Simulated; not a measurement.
# Monolayer TaSe2: what a tunnelling microscope would see

The task: relax monolayer TaSe2 and compute the vacuum tail of its states by energy, as an STM tip samples it.

Program: an electronic-structure code. Level of theory: DFT PBE+D3(BJ), scalar-relativistic, plane waves, PAW. These are calculated values, not measurements.

## 1. The structure to begin with

Symmetry: P-6m2, No. 187, hexagonal system. The conventional cell has a = 3.430 Å, b = 3.430 Å, c = 23.355 Å, α = 90.00°, β = 90.00°, γ = 120.00°. Around Se (site symmetry 3m) lie 3 Ta at 2.60 Å. Ta (site symmetry -6m2) is surrounded by 6 Se at 2.60 Å.

As a file:

```xyz
3
Lattice="3.4300 0.0000 0.0000 -1.7150 2.9705 0.0000 0.0000 0.0000 23.3554" Properties=species:S:1:pos:R:3 pbc="T T T"
Se    1.7150    0.9902   10.0000
Ta    0.0000    0.0000   11.6777
Se    1.7150    0.9902   13.3554
```

Free-standing sheet.

## 2. Relaxing the sheet and its cell in the plane

input.yaml

```yaml
crystal:
  lattice:
    - [3.43000124, 0.0, 0.0]
    - [-1.71500062, 2.97046821, 0.0]
    - [0.0, 0.0, 23.3554401955]
  atoms:
    - { symbol: Se, position: [0.66666667, 0.33333333, 0.4281657685] }
    - { symbol: Ta, position: [0.0, 0.0, 0.5] }
    - { symbol: Se, position: [0.66666667, 0.33333333, 0.5718342315] }
basis:
  ecutwfc: 420.0
  fft_grid_basis: typed
kpoints:
  mp_grid: { grid: [12, 12, 1] }
hamiltonian:
  xc: pbe
  dispersion: d3bj
  pseudopotentials: { kind: paw }
scf:
  occupations: { method: gaussian, width: 0.05 }
output:
  forces: true
  eigenvalues: true
  stress: true
efield:
  axis: 3
  dipole_correction: true
  ramp_width: 0.04
relax:
  adjacent_minimum: "off"
  f_tol: 0.02
  max_steps: 60
  cell: { fix: [c, alpha, beta], stress_tol: 0.05 }
```

Run with:

```
$ dft run input.yaml --threads 1 --pin off --max-ram 2211MiB --backend cpu --events-out ev --progress --plain --runs-dir out
```

The log of the run, cut to the lines that bear on the results:

```text
Warning: RAYON_NUM_THREADS=1 ignored (pool sized by the plan → 1); use --threads N
[...]
Pseudopotentials: kind: paw
Pseudopotential: Se, paw, valence charge 16, recommended cutoff 420 eV (normal), Se.paw
Pseudopotential: Ta, paw, valence charge 13, recommended cutoff 420 eV (normal), Ta.paw
Functional definition: PBE
[...]
Crystal: 3 atoms, lattice volume = 237.962 Å³
Basis set: ecut = 420 eV, 4627 PW (Γ), exchange–correlation on 48×48×320 points (8 copies of the dense FFT grid, shifted against one another)
Bands: 27, of which v1, the nominal top of the filled ones, is band 23 counted from 1 (22 counted from 0)
Symmetry: 6 space group operations
k-points: 19 of 144 (time reversal used)
[...]
SCF iter   1: F=—  HF=-20873.795100 eV  |F-HF|=—  |Δ(HF+E_count)|=         —  Δρ=2.40e-3  dr2=4.31e-2  ethr=1.77e-3  p=0.000 e·Å  D=5.92e-14 V/Å  ΔV_dip=-0.00 eV  dr2_dipole=5.62e-10  V_vac-E_F(+/−)=4.92/4.92 eV  ⟨swp⟩=8.9  Hψ=2432  notcnv=0
[...]
relax step   1: F+E_penalty+E_count = -20873.79767768 eV  Δ(F+E_penalty+E_count) = +0.000e0 eV  max|allowed force component| = 6.988e-2 eV/Å  Δτ_max = 0.0000 Å  P = +0.169 GPa  Ω = 237.962 Å³  fix = [c, alpha, beta]  reactions: c +0.155 GPa  (7 SCF iters, dr2 threshold 1.00e-7 eV, accepted)
[...]
SCF converged after 5 iterations
Free energy (F): -20873.798370 eV
[...]
E sigma→0 (E₀):  -20873.797171 eV
Entropy (-TS):   -0.002398 eV (-0.799 meV/atom)
Fermi energy:    -0.830378 eV
Dipole field:    D = 0.000000 V/Å  (p = 0.000000 e·Å, saw-weighted, corrected)
Work function:   Φ+ = 5.3775 eV   Φ− = 5.3775 eV
Levels:          The Fermi level and band energies are counted from a zero that moves with the ramp; work functions are not
[...]
--- Forces (eV/Å), atoms counted from 1 ---
  atom   1  Se    -0.00000000     0.00000000    -0.00031347
  atom   2  Ta     0.00000000     0.00000000    -0.00000003
  atom   3  Se     0.00000000     0.00000000     0.00031349
[...]
--- Stress (GPa, compression-positive) ---
       -0.001820       0.000000      -0.000000
        0.000000      -0.001820      -0.000000
       -0.000000      -0.000000      -0.001885
  P = ⅓ Tr σ = -0.0018 GPa (-0.018 kbar)
--- Band table (eV; the first three rows and the last of 19) ---
[...]
--- Relaxed structure (4 steps of the walk, 4 accepted, 1 SCFs on fresh bases) ---
  F+E_penalty+E_count = -20873.79836986 eV   max|allowed force component| = 3.135e-4 eV/Å   (the final SCF, on the basis selected at the relaxed cell)
  cell:  # Å, volume = 238.9617 Å³
    - [3.437199877658629, 0.0, -2.433024503271227e-128]
    - [-1.7185999388293145, 2.976702411937137, -1.7933970033787547e-127]
    - [-1.6566862310917986e-127, -1.5057153020957645e-126, 23.3554401955]
  atoms:
    - { symbol: Se, position: [0.6666666666666667, 0.33333333333333337, 0.42807414283275286] }
    - { symbol: Ta, position: [3.2895496857430804e-17, 3.7007434429898756e-17, 0.500000000092335] }
    - { symbol: Se, position: [0.6666666666666667, 0.33333333333333337, 0.5719258570749123] }
```

It took 88 s on 1 thread of Arm Neoverse N1, shared host; peak memory 0.46 GiB.

The steps of the relaxation:

| step | E - E(step 1) (eV/cell) | largest force component (eV/Å) |
| --- | --- | --- |
| 1 | 0.0000 | 0.0699 |
| 2 | 0.0000 | 0.0998 |
| 3 | -0.0005 | 0.0220 |
| 4 | -0.0006 | 0.0003 |
| 5 | -0.0007 | 0.0003 |

Step 1 is the start. Step 5 repeats the geometry before it on a plane-wave basis chosen anew for that cell, so its energy need not be comparable with the rows above.

|  | before | after | change |
| --- | --- | --- | --- |
| a (Å) | 3.430 | 3.437 | +0.2 % |
| b (Å) | 3.430 | 3.437 | +0.2 % |
| γ (°) | 120.00 | 120.00 | +0.0 % |
| thickness between outer atoms (Å) | 3.355 | 3.360 | +0.1 % |

The cell repeats along c, and a dipole correction in the vacuum removes the field between the copies.

This gives work function 5.38 eV.

## 3. The cell for the images

Clean surface before relaxation. Layers, bottom to top:

| plane | atoms per cell | height over the lowest (Å) |
| --- | --- | --- |
| 1 | Se | 0.00 |
| 2 | Ta | 1.68 |
| 3 | Se | 3.36 |

## 4. Relaxing the atoms

input.yaml

```yaml
crystal:
  lattice:
    - [3.4371998777, 0.0, 0.0]
    - [-1.7185999388, 2.9767024119, 0.0]
    - [0.0, 0.0, 23.359720109]
  atoms:
    - { symbol: Se, position: [0.6666666667, 0.3333333333, 0.428087321] }
    - { symbol: Ta, position: [0.0, 0.0, 0.5000000001] }
    - { symbol: Se, position: [0.6666666667, 0.3333333333, 0.571912679] }
basis:
  ecutwfc: 420.0
  fft_grid_basis: typed
kpoints:
  mp_grid: { grid: [9, 9, 1] }
hamiltonian:
  xc: pbe
  dispersion: d3bj
  pseudopotentials: { kind: paw }
scf:
  occupations: { method: gaussian, width: 0.05 }
output:
  forces: true
  eigenvalues: true
efield:
  axis: 3
  dipole_correction: true
  ramp_width: 0.04
relax:
  adjacent_minimum: "off"
  f_tol: 0.04
  max_steps: 40
```

Run with:

```
$ dft run input.yaml --threads 1 --pin off --max-ram 2211MiB --backend cpu --events-out ev --progress --plain --runs-dir out
```

The log of the run, cut to the lines that bear on the results:

```text
Warning: RAYON_NUM_THREADS=1 ignored (pool sized by the plan → 1); use --threads N
[...]
Pseudopotentials: kind: paw
Pseudopotential: Se, paw, valence charge 16, recommended cutoff 420 eV (normal), Se.paw
Pseudopotential: Ta, paw, valence charge 13, recommended cutoff 420 eV (normal), Ta.paw
Functional definition: PBE
[...]
Crystal: 3 atoms, lattice volume = 239.005 Å³
Basis set: ecut = 420 eV, 4663 PW (Γ), exchange–correlation on 48×48×320 points (8 copies of the dense FFT grid, shifted against one another)
Bands: 27, of which v1, the nominal top of the filled ones, is band 23 counted from 1 (22 counted from 0)
Symmetry: 6 space group operations
k-points: 12 of 81 (time reversal used)
[...]
Free energy (F): -20873.793321 eV
[...]
E sigma→0 (E₀):  -20873.791026 eV
Entropy (-TS):   -0.004591 eV (-1.530 meV/atom)
Fermi energy:    -0.796509 eV
Dipole field:    D = -0.000001 V/Å  (p = -0.000002 e·Å, saw-weighted, corrected)
Work function:   Φ+ = 5.3415 eV   Φ− = 5.3415 eV
Levels:          The Fermi level and band energies are counted from a zero that moves with the ramp; work functions are not
[...]
--- Forces (eV/Å), atoms counted from 1 ---
  atom   1  Se     0.00000000     0.00000000     0.02807419
  atom   2  Ta     0.00000000     0.00000000    -0.00000062
  atom   3  Se     0.00000000     0.00000000    -0.02807239
[...]
--- Band table (eV; the first three rows and the last of 12) ---
[...]
--- Relaxed structure (2 steps of the walk, 2 accepted, 0 SCFs on fresh bases) ---
  F+E_penalty+E_count = -20873.79332106 eV   max|allowed force component| = 2.807e-2 eV/Å
  atoms:
    - { symbol: Se, position: [0.6666666666666666, 0.3333333333333333, 0.428087321] }
    - { symbol: Ta, position: [-2.8783559898885975e-17, 0.0, 0.5000000001] }
    - { symbol: Se, position: [0.6666666666666666, 0.3333333333333333, 0.571912679] }
```

Run time: 20 s. Hardware: 1 thread of Arm Neoverse N1, shared host; peak memory 0.42 GiB.

The steps of the relaxation:

| step | energy from step 1 (eV/cell) | largest force component (eV/Å) |
| --- | --- | --- |
| 1 | 0.0000 | 0.0280 |
| 2 | 0.0000 | 0.0281 |

Step 1 is the start.

From the log: work function 5.34 eV.

(Part 1 of 2 ends here.)
